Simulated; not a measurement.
# Zr₃O: an internal coordinate against the cell

A grid of calculations on Zr₃O (P6_322, No. 182; 8 atoms in the cell), to see where the energy is lowest and how it rises around there.

The COD entry's cell or inner coordinates are ideal or old and differ from later refinements, so a difference from it is no clean test against experiment.

Method: DFT PBE, scalar-relativistic, plane waves, PAW.

15 further runs of the same task are left out: 15 set aside as unsound or not needed.

## 1. The system as given

Symmetry: P6_322, No. 182, hexagonal system. Conventional cell: a = 5.617 Å, b = 5.617 Å, c = 5.185 Å, α = 90.00°, β = 90.00°, γ = 120.00°. Around Zr (site symmetry 2) lie 2 O at 2.28 Å. Around O (site symmetry 32) lie 6 Zr at 2.28 Å.

Coordinates:

```xyz
8
Lattice="5.6172 0.0000 0.0000 -2.8086 4.8646 0.0000 0.0000 0.0000 5.1850" Properties=species:S:1:pos:R:3 pbc="T T T"
Zr    1.8722    0.0000    0.0000
Zr    0.9361    1.6214    2.5925
Zr   -0.9361    1.6214    0.0000
Zr    3.7450    0.0000    2.5925
Zr    1.8725    3.2433    0.0000
Zr   -1.8725    3.2433    2.5925
O     0.0000    3.2431    1.2962
O     2.8086    1.6215    3.8887
```

Source of the structure: the Crystallography Open Database.

## 2. Probe: one point at the start

input.yaml reads:

```yaml
crystal:
  lattice:
    - [5.6172009101, 0.0, 0.0]
    - [-2.8086004551, 4.8646386863, 0.0]
    - [0.0, 0.0, 5.185]
  atoms:
    - { symbol: Zr, position: [0.3333, 0.0, 0.0] }
    - { symbol: Zr, position: [0.3333, 0.3333, 0.5] }
    - { symbol: Zr, position: [0.0, 0.3333, 0.0] }
    - { symbol: Zr, position: [0.6667, 0.0, 0.5] }
    - { symbol: Zr, position: [0.6667, 0.6667, 0.0] }
    - { symbol: Zr, position: [0.0, 0.6667, 0.5] }
    - { symbol: O, position: [0.3333333333, 0.6666666667, 0.25] }
    - { symbol: O, position: [0.6666666667, 0.3333333333, 0.75] }
basis:
  ecutwfc: 520.0
kpoints:
  mp_grid: { grid: [6, 6, 4] }
hamiltonian:
  xc: pbe
  pseudopotentials: { kind: paw, paw: { folder: soft_1 } }
scf:
  occupations: { method: gaussian, width: 0.1 }
output:
  forces: true
  stress: true
  eigenvalues: true
```

Command:

```console
$ dft run input.yaml --threads 4 --pin off --max-ram 8192MiB --backend cpu --events-out ev --progress --plain --runs-dir out
```

What it wrote (excerpt; [...] marks lines left out):

```text
Warning: RAYON_NUM_THREADS=4 ignored (pool sized by the plan → 4); use --threads N
[...]
Pseudopotentials: kind: paw
Pseudopotential: Zr, paw, valence charge 12, recommended cutoff 420 eV (normal), <dir>
Pseudopotential: O, paw, valence charge 6, recommended cutoff 420 eV (normal), <dir>
Functional definition: PBE
[...]
Crystal: 8 atoms, lattice volume = 141.684 Å³
Basis set: ecut = 520 eV, 3823 PW (Γ), exchange–correlation on 90×90×80 points (8 copies of the dense FFT grid, shifted against one another)
Bands: 51, of which v1, the nominal top of the filled ones, is band 42 counted from 1 (41 counted from 0)
Symmetry: 12 space group operations
Space group: P6322 (ITA 182), of the structure as read, at distance tolerance 5.2e-5 Å
[...]
Entropy (-TS):   -0.016062 eV (-2.008 meV/atom)
Fermi energy:    14.935517 eV
[...]
--- Forces (eV/Å), atoms counted from 1 ---
  atom   1  Zr     0.47044793     0.00000000    -0.00000000
  atom   2  Zr     0.23522397     0.40741986     0.00000000
  atom   3  Zr    -0.23522397     0.40741986     0.00000000
  atom   4  Zr    -0.47044793    -0.00000000     0.00000000
  atom   5  Zr    -0.23522397    -0.40741986    -0.00000000
  atom   6  Zr     0.23522397    -0.40741986    -0.00000000
  atom   7  O      0.00000000     0.00000000    -0.00000000
  atom   8  O     -0.00000000     0.00000000     0.00000000
[...]
--- Stress (GPa, compression-positive) ---
        1.716073      -0.000000       0.000000
       -0.000000       1.716073      -0.000000
        0.000000       0.000000       2.259018
  P = ⅓ Tr σ = 1.8971 GPa (18.971 kbar)
--- Band table (eV; the first three rows and the last of 21) ---
[...]
```

It took 4.9 s on 4 threads of Arm Neoverse V1, shared host; peak memory 0.58 GiB.

The probe gives pressure 1.9 GPa, largest force 0.47 eV/Å, gap on this mesh none (metal). By this gap the next run takes a mesh of 9×9×8.

(Continued in part 2 of 4.)
